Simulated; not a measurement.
# CdTeS4: from a guess to a relaxed structure, part 2 of 2

The task: take a trial cell of CdTeS4 to zero force and stress.

DFT PBE, scalar-relativistic, plane waves, PAW. Earlier steps stand in the parts before.

## (4) Final relaxation

The end of the coarse run is made exact in the group found at a tolerance of 0.06 Å and reduced to its primitive cell.

input.yaml

```yaml
crystal:
  lattice:
    - [0.0, 3.9786115404, 3.9786115404]
    - [3.9786115404, 0.0, 3.9786115404]
    - [3.9786115404, 3.9786115404, 0.0]
  atoms:
    - { symbol: Cd, position: [0.0, 0.0, 0.0] }
    - { symbol: Te, position: [0.25, 0.25, 0.25] }
    - { symbol: S, position: [0.6408291291, 0.6408291291, 0.0775126126] }
    - { symbol: S, position: [0.6408291291, 0.0775126126, 0.6408291291] }
    - { symbol: S, position: [0.0775126126, 0.6408291291, 0.6408291291] }
    - { symbol: S, position: [0.6408291291, 0.6408291291, 0.6408291291] }
basis:
  ecutwfc: 420
kpoints:
  mp_grid: { grid: [8, 8, 8] }
hamiltonian:
  xc: pbe
scf:
  occupations: { method: gaussian, width: 0.1 }
output:
  forces: true
  stress: true
  eigenvalues: true
  write_density: true
  write_potential: true
  elf: true
  volumetric_format: npy
relax:
  adjacent_minimum: "off"
  f_tol: 0.01
  max_steps: 80
  cell: { stress_tol: 0.05 }
```

The run is started by

```
$ dft run input.yaml --threads 1 --pin off --max-ram 2560MiB --backend cpu --events-out ev --progress --plain --runs-dir out
```

Log:

```text
Warning: RAYON_NUM_THREADS=1 ignored (pool sized by the plan → 1); use --threads N
Engine: dft, x86_64-unknown-linux-gnu
Pseudopotentials: kind: paw
Pseudopotential: Cd, paw, valence charge 20, recommended cutoff 420 eV (normal), Cd.paw
Pseudopotential: Te, paw, valence charge 16, recommended cutoff 420 eV (normal), Te.paw
Pseudopotential: S, paw, valence charge 6, recommended cutoff 420 eV (normal), S.paw
Functional definition: PBE
  parameter kappa = 0.804
  parameter beta = 0.06672455060314922
  exchange = pbe_x(kappa = kappa, mu = beta*pi^2/3)
  correlation = pbe_c(beta = beta)
Crystal: 6 atoms, lattice volume = 125.958 Å³
Basis set: ecut = 420 eV, 2445 PW (Γ), exchange–correlation on 80×80×80 points (8 copies of the dense FFT grid, shifted against one another)
Bands: 36, of which v1, the nominal top of the filled ones, is band 30 counted from 1 (29 counted from 0)
Symmetry: 24 space group operations
Space group: F-43m (ITA 216), of the structure as read, at distance tolerance 5.0e-5 Å
k-points: 29 of 512 (time reversal used)
Non-local potential: Cd, projectors of the file, l = 0: 3, l = 1: 2, l = 2: 2, l = 3: 1
Non-local potential: Te, projectors of the file, l = 0: 2, l = 1: 2, l = 2: 2, l = 3: 2
Non-local potential: S, projectors of the file, l = 0: 2, l = 1: 2, l = 2: 2
PAW form: soft (Blöchl's): semilocal exchange-correlation on the pseudo side does not see the compensation charge
PAW one-centre angular grid: Cd, 590 points (default); XC on 64 Gauss nodes
PAW one-centre angular grid: Te, 590 points (default); XC on 64 Gauss nodes
PAW one-centre angular grid: S, 110 points (default); XC on 64 Gauss nodes
Initial density: superposition of atomic densities (neutral atoms: chi_scale 0, normalization atom), corrected by the library's trained network
Initial wavefunctions: pseudopotential atomic-orbital guess
Functional: x = pbe(κ = 0.804, μ = 0.2195149727645171), c = pbe(β = 0.06672455060314922)
SCF iter   1: F=—  HF=-18837.678224 eV  |F-HF|=—  |Δ(HF+E_count)|=         —  Δρ=4.80e-3  dr2=3.45e-2  ethr=1.77e-3  ⟨swp⟩=7.4  Hψ=4353  notcnv=0
preconditioner: auto → Kerker (q_TF=auto, 2.411 Å⁻¹)  [metal: Δε(μ)=0.024 eV  Ē_g=8.223 eV  σ=0.100 eV  W_gap=0.13  n_scr=26 (ndim 8)  ℏωp=21.4 eV  f_vac=0.000  D(μ)=4.08/eV (n_scr^D=26)]
SCF iter   2: F=—  HF=-18837.674612 eV  |F-HF|=—  |Δ(HF+E_count)|=   3.61e-3  Δρ=2.75e-3  dr2=1.36e-2  ethr=5.75e-5  ⟨swp⟩=1.2  Hψ=1281  notcnv=0
SCF iter   3: F=—  HF=-18837.671979 eV  |F-HF|=—  |Δ(HF+E_count)|=   2.63e-3  Δρ=5.19e-4  dr2=5.83e-4  ethr=2.26e-5  ⟨swp⟩=2.0  Hψ=1357  notcnv=0
SCF iter   4: F=—  HF=-18837.671950 eV  |F-HF|=—  |Δ(HF+E_count)|=   2.90e-5  Δρ=1.68e-4  dr2=3.26e-5  ethr=9.72e-7  ⟨swp⟩=2.0  Hψ=1572  notcnv=0
SCF iter   5: F=—  HF=-18837.671957 eV  |F-HF|=—  |Δ(HF+E_count)|=   6.96e-6  Δρ=4.02e-5  dr2=2.23e-6  ethr=5.43e-8  ⟨swp⟩=2.0  Hψ=1732  notcnv=0
SCF iter   6: F=—  HF=-18837.671957 eV  |F-HF|=—  |Δ(HF+E_count)|=   6.18e-7  Δρ=1.49e-5  dr2=2.84e-7  ethr=3.72e-9  ⟨swp⟩=2.0  Hψ=1577  notcnv=0
SCF iter   7: F=-18837.671957 eV  HF=-18837.671957 eV  |F-HF|=1.58e-8  |Δ(HF+E_count)|=   9.16e-9  Δρ=4.57e-6  dr2=2.75e-8  ethr=1.67e-10  ⟨swp⟩=11.1  Hψ=7300  notcnv=0
SCF 1 converged in 7 iterations: F = -18837.671957 eV  dr2 = 2.75e-8
relax step   1: F+E_penalty+E_count = -18837.67195725 eV  Δ(F+E_penalty+E_count) = +0.000e0 eV  max|allowed force component| = 1.258e-1 eV/Å  Δτ_max = 0.0000 Å  P = -0.431 GPa  Ω = 125.958 Å³  (7 SCF iters, dr2 threshold 1.00e-7 eV, accepted)
Crystal: 6 atoms, lattice volume = 122.691 Å³
Basis set: ecut = 420 eV, 2421 PW (Γ), exchange–correlation on 80×80×80 points (8 copies of the dense FFT grid, shifted against one another)
Initial density: handed on by an earlier stage of this run
Initial wavefunctions: those handed on with the density
iter 1 solved again at ethr=1.90e-5 eV; its pass at ethr=3.10e-3 eV (dr2=1.14e-2 eV) is discarded
SCF iter   1: F=—  HF=-18837.691953 eV  |F-HF|=—  |Δ(HF+E_count)|=         —  Δρ=1.71e-3  dr2=1.14e-2  ethr=1.90e-5  ⟨swp⟩=1.0  Hψ=4896  notcnv=0
preconditioner: auto → Kerker (q_TF=auto, 2.422 Å⁻¹)  [metal: Δε(μ)=0.038 eV  Ē_g=8.310 eV  σ=0.100 eV  W_gap=0.21  n_scr=26 (ndim 8)  ℏωp=21.7 eV  f_vac=0.000  D(μ)=4.29/eV (n_scr^D=26)]
SCF iter   2: F=—  HF=-18837.690859 eV  |F-HF|=—  |Δ(HF+E_count)|=   1.09e-3  Δρ=1.02e-3  dr2=4.31e-3  ethr=1.90e-5  ⟨swp⟩=1.0  Hψ=1044  notcnv=0
SCF iter   3: F=—  HF=-18837.690189 eV  |F-HF|=—  |Δ(HF+E_count)|=   6.70e-4  Δρ=1.40e-4  dr2=3.47e-5  ethr=7.18e-6  ⟨swp⟩=1.7  Hψ=1083  notcnv=0
SCF iter   4: F=—  HF=-18837.690171 eV  |F-HF|=—  |Δ(HF+E_count)|=   1.77e-5  Δρ=5.98e-5  dr2=3.77e-6  ethr=5.78e-8  ⟨swp⟩=2.1  Hψ=1538  notcnv=0
iter 5 did not close the SCF: its close was put off for the readings that it lacked (scf_convergence_deferred on its scf_iter line)
SCF iter   5: F=-18837.690171 eV  HF=-18837.690171 eV  |F-HF|=1.86e-7  |Δ(HF+E_count)|=   2.55e-7  Δρ=1.34e-5  dr2=3.92e-7  ethr=6.28e-9  ⟨swp⟩=2.1  Hψ=1757  notcnv=0
SCF iter   6: F=-18837.690171 eV  HF=-18837.690171 eV  |F-HF|=1.19e-8  |Δ(HF+E_count)|=   3.80e-8  Δρ=3.80e-6  dr2=3.22e-8  ethr=6.54e-10  ⟨swp⟩=7.5  Hψ=7352  notcnv=0
SCF 2 converged in 6 iterations: F = -18837.690171 eV  dr2 = 3.22e-8
relax step   2: F+E_penalty+E_count = -18837.69017144 eV  Δ(F+E_penalty+E_count) = -1.821e-2 eV  max|allowed force component| = 1.335e-1 eV/Å  Δτ_max = 0.0196 Å  P = +0.432 GPa  Ω = 122.691 Å³  energy of the carried Pulay correction = +4.553e-4 eV  (6 SCF iters, dr2 threshold 6.00e-7 eV, accepted)
Crystal: 6 atoms, lattice volume = 120.251 Å³
Basis set: ecut = 420 eV, 2397 PW (Γ), exchange–correlation on 80×80×80 points (8 copies of the dense FFT grid, shifted against one another)
iter 1 solved again at ethr=3.40e-4 eV; its pass at ethr=3.10e-3 eV (dr2=2.04e-1 eV) is discarded
SCF iter   1: F=—  HF=-18837.749397 eV  |F-HF|=—  |Δ(HF+E_count)|=         —  Δρ=7.38e-3  dr2=2.21e-1  ethr=3.40e-4  ⟨swp⟩=1.0  Hψ=5156  notcnv=0
preconditioner: auto → Kerker (q_TF=auto, 2.430 Å⁻¹)  [metal: Δε(μ)=0.040 eV  Ē_g=8.197 eV  σ=0.100 eV  W_gap=0.22  n_scr=26 (ndim 8)  ℏωp=21.9 eV  f_vac=0.000  D(μ)=4.15/eV (n_scr^D=26)]
SCF iter   2: F=—  HF=-18837.728723 eV  |F-HF|=—  |Δ(HF+E_count)|=   2.07e-2  Δρ=4.47e-3  dr2=8.49e-2  ethr=3.40e-4  ⟨swp⟩=1.0  Hψ=1044  notcnv=0
SCF iter   3: F=—  HF=-18837.715495 eV  |F-HF|=—  |Δ(HF+E_count)|=   1.32e-2  Δρ=6.51e-4  dr2=6.64e-4  ethr=1.42e-4  ⟨swp⟩=1.6  Hψ=1072  notcnv=0
SCF iter   4: F=—  HF=-18837.715542 eV  |F-HF|=—  |Δ(HF+E_count)|=   4.76e-5  Δρ=2.05e-4  dr2=7.79e-5  ethr=1.11e-6  ⟨swp⟩=2.0  Hψ=1800  notcnv=0
SCF iter   5: F=—  HF=-18837.715523 eV  |F-HF|=—  |Δ(HF+E_count)|=   1.90e-5  Δρ=5.56e-5  dr2=7.35e-6  ethr=1.30e-7  ⟨swp⟩=2.0  Hψ=1722  notcnv=0
SCF iter   6: F=-18837.715523 eV  HF=-18837.715523 eV  |F-HF|=1.55e-7  |Δ(HF+E_count)|=   6.07e-7  Δρ=1.06e-5  dr2=2.52e-7  ethr=1.00e-9  ⟨swp⟩=9.7  Hψ=7925  notcnv=0
SCF 3 converged in 6 iterations: F = -18837.715523 eV  dr2 = 2.52e-7
relax step   3: F+E_penalty+E_count = -18837.71552251 eV  Δ(F+E_penalty+E_count) = -2.535e-2 eV  max|allowed force component| = 2.936e-2 eV/Å  Δτ_max = 0.0902 Å  P = -0.399 GPa  Ω = 120.251 Å³  energy of the carried Pulay correction = +8.035e-4 eV  (6 SCF iters, dr2 threshold 6.00e-7 eV, accepted)
Crystal: 6 atoms, lattice volume = 119.657 Å³
Basis set: ecut = 420 eV, 2277 PW (Γ), exchange–correlation on 80×80×80 points (8 copies of the dense FFT grid, shifted against one another)
iter 1 solved again at ethr=3.27e-6 eV; its pass at ethr=3.10e-3 eV (dr2=1.96e-3 eV) is discarded
SCF iter   1: F=—  HF=-18837.717703 eV  |F-HF|=—  |Δ(HF+E_count)|=         —  Δρ=6.59e-4  dr2=1.76e-3  ethr=3.27e-6  ⟨swp⟩=2.0  Hψ=4826  notcnv=0
preconditioner: auto → Kerker (q_TF=auto, 2.432 Å⁻¹)  [metal: Δε(μ)=0.031 eV  Ē_g=8.240 eV  σ=0.100 eV  W_gap=0.17  n_scr=26 (ndim 8)  ℏωp=22.0 eV  f_vac=0.000  D(μ)=4.06/eV (n_scr^D=26)]
SCF iter   2: F=—  HF=-18837.717531 eV  |F-HF|=—  |Δ(HF+E_count)|=   1.72e-4  Δρ=3.98e-4  dr2=6.73e-4  ethr=2.93e-6  ⟨swp⟩=1.0  Hψ=1044  notcnv=0
SCF iter   3: F=—  HF=-18837.717416 eV  |F-HF|=—  |Δ(HF+E_count)|=   1.15e-4  Δρ=7.04e-5  dr2=1.15e-5  ethr=1.12e-6  ⟨swp⟩=1.4  Hψ=1079  notcnv=0
SCF iter   4: F=—  HF=-18837.717380 eV  |F-HF|=—  |Δ(HF+E_count)|=   3.52e-5  Δρ=3.22e-5  dr2=1.41e-6  ethr=1.92e-8  ⟨swp⟩=2.2  Hψ=1641  notcnv=0
iter 5 did not close the SCF: its close was put off for the readings that it lacked (scf_convergence_deferred on its scf_iter line)
SCF iter   5: F=-18837.717380 eV  HF=-18837.717380 eV  |F-HF|=1.46e-7  |Δ(HF+E_count)|=   3.04e-7  Δρ=7.85e-6  dr2=1.98e-7  ethr=2.35e-9  ⟨swp⟩=2.1  Hψ=1709  notcnv=0
SCF iter   6: F=-18837.717380 eV  HF=-18837.717380 eV  |F-HF|=2.16e-9  |Δ(HF+E_count)|=   3.04e-8  Δρ=1.73e-6  dr2=3.72e-9  ethr=3.30e-10  ⟨swp⟩=7.0  Hψ=6935  notcnv=0
SCF 4 converged in 6 iterations: F = -18837.717380 eV  dr2 = 3.72e-9
relax step   4: F+E_penalty+E_count = -18837.71738005 eV  Δ(F+E_penalty+E_count) = -1.858e-3 eV  max|allowed force component| = 9.110e-3 eV/Å  Δτ_max = 0.0080 Å  P = +0.020 GPa  Ω = 119.657 Å³  energy of the carried Pulay correction = +8.892e-4 eV  (6 SCF iters, dr2 threshold 3.97e-7 eV, accepted)
Initial wavefunctions: pseudopotential atomic-orbital guess (no wavefunctions were taken with the density)
iter 1 solved again at ethr=9.05e-8 eV; its pass at ethr=3.10e-3 eV (dr2=5.43e-5 eV) is discarded
SCF iter   1: F=—  HF=-18837.716459 eV  |F-HF|=—  |Δ(HF+E_count)|=         —  Δρ=7.03e-5  dr2=9.53e-7  ethr=9.05e-8  ⟨swp⟩=3.9  Hψ=7267  notcnv=0
preconditioner: auto → Kerker (q_TF=auto, 2.432 Å⁻¹)  [metal: Δε(μ)=0.033 eV  Ē_g=8.236 eV  σ=0.100 eV  W_gap=0.18  n_scr=26 (ndim 8)  ℏωp=22.0 eV  f_vac=0.000  D(μ)=4.08/eV (n_scr^D=26)]
SCF iter   2: F=—  HF=-18837.716474 eV  |F-HF|=—  |Δ(HF+E_count)|=   1.46e-5  Δρ=3.37e-5  dr2=2.45e-7  ethr=1.59e-9  ⟨swp⟩=2.0  Hψ=1839  notcnv=0
SCF iter   3: F=—  HF=-18837.716474 eV  |F-HF|=—  |Δ(HF+E_count)|=   2.82e-7  Δρ=9.00e-6  dr2=2.44e-8  ethr=4.08e-10  ⟨swp⟩=2.7  Hψ=1929  notcnv=0
SCF iter   4: F=—  HF=-18837.716474 eV  |F-HF|=—  |Δ(HF+E_count)|=   1.46e-8  Δρ=7.41e-7  dr2=5.07e-10  ethr=4.07e-11  ⟨swp⟩=2.0  Hψ=1455  notcnv=0
SCF iter   5: F=—  HF=-18837.716474 eV  |F-HF|=—  |Δ(HF+E_count)|=  1.20e-10  Δρ=2.64e-7  dr2=6.45e-11  ethr=1.00e-12  ⟨swp⟩=2.0  Hψ=1811  notcnv=0
SCF iter   6: F=-18837.716474 eV  HF=-18837.716474 eV  |F-HF|=3.64e-12  |Δ(HF+E_count)|=  1.46e-11  Δρ=4.10e-8  dr2=3.74e-12  ethr=1.00e-12  ⟨swp⟩=6.5  Hψ=4736  notcnv=0
SCF 5 converged in 6 iterations: F = -18837.716474 eV  dr2 = 3.74e-12
relax step   5: F+E_penalty+E_count = -18837.71647396 eV  Δ(F+E_penalty+E_count) = +9.061e-4 eV  max|allowed force component| = 9.125e-3 eV/Å  Δτ_max = 0.0000 Å  P = +0.020 GPa  Ω = 119.657 Å³  stress off target by 1.97e-2 GPa  SCF on the basis re-selected at this cell (its energy is not comparable with the rows above)  (6 SCF iters)
basis re-selected at this cell: Δ(F+E_penalty+E_count) = +9.061e-4 eV, ΔP = +0.000 GPa vs the last step (what re-selecting the basis moved, of the pressure what is left beyond the Pulay correction that the steps carried, after the strain that the cell walked since its last selection, with what the two solves' SCF thresholds leave and, on support functions, any second-order correction that the steps lacked; it is no measure of the basis error at this ecutwfc). This SCF's stress stands 1.97e-2 GPa from its target on what of the cell is left free (relax.cell.stress_tol is 5.00e-2 GPa) and its largest allowed force component is 9.13e-3 eV/Å (relax.f_tol is 1.00e-2 eV/Å): within both
SCF converged after 6 iterations
Free energy (F): -18837.716474 eV
Harris-Foulkes:  -18837.716474 eV  (|F-HF|=3.64e-12)
Internal energy: -18837.696097 eV  (E = F + TS)
E sigma→0 (E₀):  -18837.706285 eV
Entropy (-TS):   -0.020377 eV (-3.396 meV/atom)
Fermi energy:    9.914518 eV
--- Per-component energies (eV) ---
  E_band       = -644.715131
  E_kinetic    = 1101.476377
  E_local      = -5132.708736  (includes V_loc(G=0)·N_el)
  E_nonlocal   = -159.215308
  E_hartree    = 2577.364472
  E_xc         = -683.857021
  E_vxc        = -668.289218  (∫ρ·V_xc dr)
  E_paw        = -11146.491336  (= ΣΔE_a)
  E_vpaw       = -940.707044  (= ΣTr[D̂ρ^β])
  E_aug_tail   = -0.000147  (compensation charges beyond the density's cutoff)
  E_ewald      = -5394.264398
  E_smearing   = -0.020377  (= −TS)
  E_closure    = -0.000000  (closes the sum)
  Σ components = -18837.716474   (vs F -18837.716474, Δ=0.00e0)
--- Forces (eV/Å), atoms counted from 1 ---
  atom   1  Cd     0.00000000    -0.00000000    -0.00000000
  atom   2  Te    -0.00000000    -0.00000000    -0.00000000
  atom   3  S     -0.00912509    -0.00912509     0.00912509
  atom   4  S     -0.00912509     0.00912509    -0.00912509
  atom   5  S      0.00912509    -0.00912509    -0.00912509
  atom   6  S      0.00912509     0.00912509     0.00912509
  max |Σ_I F_I| component: 1.14e-16 eV/Å
--- Stress (GPa, compression-positive) ---
        0.019660       0.000000       0.000000
        0.000000       0.019660      -0.000000
        0.000000      -0.000000       0.019660
  P = ⅓ Tr σ = 0.0197 GPa (0.197 kbar)
--- Band table (eV; the first three rows and the last of 29) ---
  k-point 0: bands = ["-92.5834", "-53.6523", "-53.6523", "-53.6523", "-27.4034", "-27.4034", "-27.4022", "-27.4022", "-27.4022", "-6.0319", "-1.9137", "-1.9137", "-1.9137", "-0.8264", "1.4375", "1.4375", "1.4506", "1.4506", "1.4506", "2.6609", "4.3688", "4.3688", "4.3688", "6.1238", "6.1238", "8.0771", "8.0771", "8.0771", "8.6935", "10.7148", "10.7148", "10.7148", "11.7523", "11.7523", "11.7523", "16.0128"]
  k-point 1: bands = ["-92.5834", "-53.6523", "-53.6523", "-53.6523", "-27.4034", "-27.4034", "-27.4022", "-27.4022", "-27.4022", "-5.9642", "-2.1925", "-1.9280", "-1.9280", "-0.7731", "1.4091", "1.4091", "1.4772", "1.4935", "1.4935", "2.8098", "4.4448", "4.4448", "4.5049", "5.9637", "5.9637", "7.6387", "8.4138", "8.4138", "9.4759", "10.4051", "10.4051", "10.7228", "11.2697", "11.7043", "11.7043", "15.3536"]
  k-point 2: bands = ["-92.5834", "-53.6523", "-53.6523", "-53.6523", "-27.4034", "-27.4034", "-27.4022", "-27.4022", "-27.4022", "-5.7765", "-2.7600", "-1.9619", "-1.9619", "-0.7418", "1.4083", "1.4083", "1.5296", "1.5296", "1.5363", "3.0704", "4.5543", "4.5543", "4.9462", "5.8600", "5.8600", "7.5056", "9.0509", "9.0509", "9.6419", "9.6419", "9.6722", "10.7423", "11.1222", "11.7166", "11.7166", "14.2916"]
  k-point 28: bands = ["-92.5834", "-53.6523", "-53.6523", "-53.6523", "-27.4034", "-27.4034", "-27.4022", "-27.4022", "-27.4022", "-5.1440", "-3.5716", "-2.4666", "-2.1879", "-0.9046", "1.4652", "1.5033", "1.5139", "1.5574", "1.5765", "4.1611", "4.4198", "4.7725", "6.4041", "6.5631", "6.7541", "7.2697", "7.3858", "9.1064", "9.1242", "9.7075", "10.1602", "10.3808", "10.5732", "10.6104", "11.2875", "14.1382"]
--- Relaxed structure (4 steps of the walk, 4 accepted, 1 SCFs on fresh bases) ---
  F+E_penalty+E_count = -18837.71647396 eV   max|allowed force component| = 9.125e-3 eV/Å   (the final SCF, on the basis selected at the relaxed cell)
  cell:  # Å, volume = 119.6568 Å³
    - [-1.4470856573423475e-32, 3.911131735941986, 3.911131735941986]
    - [3.911131735941986, -5.9106315581588834e-33, 3.911131735941986]
    - [3.911131735941986, 3.911131735941986, -1.9566228606319065e-32]
  atoms:
    - { symbol: Cd, position: [-8.640391566067689e-18, -7.841035725385539e-18, -7.550360874228393e-18] }
    - { symbol: Te, position: [0.25, 0.25, 0.25] }
    - { symbol: S, position: [0.633441185542678, 0.633441185542678, 0.09967644337196568] }
    - { symbol: S, position: [0.633441185542678, 0.09967644337196568, 0.633441185542678] }
    - { symbol: S, position: [0.09967644337196568, 0.633441185542678, 0.633441185542678] }
    - { symbol: S, position: [0.633441185542678, 0.633441185542678, 0.633441185542678] }
```

It took 2.1 min on 1 thread of Intel Xeon at 2.50GHz (Skylake/Cascade Lake), shared host; peak memory 0.46 GiB.

The steps of the relaxation:

| step | energy from step 1 (eV/cell) | largest force component (eV/Å) | pressure (GPa) | volume (Å³) |
| --- | --- | --- | --- | --- |
| 1 | 0.0000 | 0.1258 | -0.43 | 125.96 |
| 2 | -0.0182 | 0.1335 | 0.43 | 122.69 |
| 3 | -0.0436 | 0.0294 | -0.40 | 120.25 |
| 4 | -0.0454 | 0.0091 | 0.02 | 119.66 |
| 5 | -0.0445 | 0.0091 | 0.02 | 119.66 |

Step 1 is the start. Step 5 repeats the geometry before it on a plane-wave basis chosen anew for that cell, so its energy need not be comparable with the rows above.

Lengths and angles in the start's conventional setting:

|  | before | after | change |
| --- | --- | --- | --- |
| a (Å) | 7.957 | 7.822 | -1.7 % |
| b (Å) | 7.957 | 7.822 | -1.7 % |
| c (Å) | 7.957 | 7.822 | -1.7 % |
| volume (Å³/atom) | 20.99 | 19.94 | -5.0 % |
| shortest distance (Å) | 2.457 | 2.579 | +5.0 % |
| space group (0.01 Å) | F-43m | F-43m | same |

The run keeps the 24 symmetry operations of the start, so it could not have lowered the symmetry.

Axes a, b and c in the maps are those of this run's conventional cell (a, b, c = 7.822, 7.822, 7.822 Å).

Density in a lattice plane of the grid's cell (edges 7.82 and 7.82 Å, at 0.133 of the third edge), which holds S.

Ten even steps from '0' (0.09 e/Å³) to '9' (1.10 e/Å³):
```
210000000000147985200001
000000000000279589410000
000012211000388159510000
000124442100159997311100
000135753100023543234532
100124542100000111379995
300011221000000001595188
200000000000000001498597
100000000001210000258974
012321000012421000012321
147985200001210000000000
279589410000000000000000
388159510000000012211000
159997311100000124442100
023543234532000135753100
000111379995100124542100
000001595188300011221000
000001498597200000000000
210000258974100000000001
421000012321012321000012
```
Columns run along the first of these edges and rows up along the second, over one cell in 24 and 20 even steps from the bottom left corner. Atoms in the plane (fractional): S at (0.37, 0.13), S at (0.87, 0.63), S at (0.13, 0.37), S at (0.63, 0.87).

ELF in the same plane.

Ten even steps from '0' (0.03) to '9' (0.86):
```
111111112211489999730011
111234431002897159941000
012466654213895028841000
013666555422799889632331
312565556521379986468997
722455566631013323698899
831245666421000014882069
820013443211100014995179
411221111111111003799998
137886310012221001368873
489999730011111111112211
897159941000111234431002
895028841000012466654213
799889632331013666555422
379986468997312565556521
013323698899722455566631
000014882069831245666421
100014995179820013443211
111003799998411221111111
221001368873137886310012
```
Columns run along the first of these edges and rows up along the second, over one cell in 24 and 20 even steps from the bottom left corner. Atoms in the plane (fractional): S at (0.37, 0.13), S at (0.87, 0.63), S at (0.13, 0.37), S at (0.63, 0.87).

Both are smooth fields of the valence electrons: close to the nuclei they are not physical.

The highest ELF values outside the cores: 0.88 beside S, off the lines to its neighbours, 0.8 Å from S; 0.62 beside Te, off the lines to its neighbours, 1.3 Å from Te.

## (5) Results

What follows sums up all 2 parts. Changes of volume or cell count from the first structure of part 1.

```
                              quantity                                                                      value
symmetry at the end (tolerance 0.05 Å)                                                space group F-43m (No. 216)
                     conventional cell  a = 7.822 Å, b = 7.822 Å, c = 7.822 Å, α = 90.00°, β = 90.00°, γ = 90.00°
                                volume                                                              19.94 Å³/atom
              energy over the elements                                                              +0.82 eV/atom
                       gap on the mesh                                                               none (metal)
```

The space group F-43m (No. 216) is kept, and the volume per atom shrinks by 23.9 % from the first guess. The formation energy is positive, so the separate elements lie lower. No finished test with a distortion of lower symmetry is shown, so the end may be a saddle point. The runs treat Te without spin-orbit coupling.
